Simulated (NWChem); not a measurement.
**PBE/pcseg-1 run of GeSe (Germanium monoselenide)**

Aim: a structure relaxation of GeSe (Germanium monoselenide). 

The results are computed with NWChem 7.3.0.

2 further runs of the same task are left out: 2 set aside as unsound or not needed.

### 1 Starting point

GeSe has 2 atoms, charge 0, and is taken as a singlet. SMILES: `[Ge-]#[Se+]`. The bond length is the measured one. The run starts from this shape.

Bond lengths: Ge1–Se2 2.135 Å.

### 2 A structure relaxation at PBE/pcseg-1

gese.nw

```
start gese
title "GeSe"
memory 2200 mb

geometry units angstrom
 Ge       0.000000       0.000000       0.000000
 Se       0.000000       0.000000       2.134629
end

basis spherical bse
 Ge library pcseg-1
 Se library pcseg-1
end

dft
 xc xpbe96 cpbe96
 mult 1
 grid fine
 convergence energy 1e-08
 maxiter 100
 mulliken
 print low
end

driver
 tight
 maxiter 40
end

task dft optimize
```

On the command line:

```
$ nwchem gese.nw > gese.out
```

**Question.** What will come out? Wanted: total energy at the end; bond length.

Answer, from the run:

At PBE/pcseg-1:

```
               quantity           value
total energy at the end  -4477.43843 Eh
            bond length         2.181 Å
```

What this shows: At the final geometry: Bond lengths: Ge1–Se2 2.181 Å. The optimisation took 7 steps and changed the energy by -0.025 eV. The measured bond length is 2.135 Å (Huber and Herzberg, Constants of Diatomic Molecules); the computed value is 0.047 Å (2.2 %) too high.

**Sources of the measured values.**

Huber and Herzberg, Constants of Diatomic Molecules quotes, for the gas: bond length 2.13463 Å.

Timing: the NWChem run behind this (2 atoms in its input) took 70 s on one thread of Intel Xeon Platinum 8488C (Sapphire Rapids). The host was shared with other jobs.
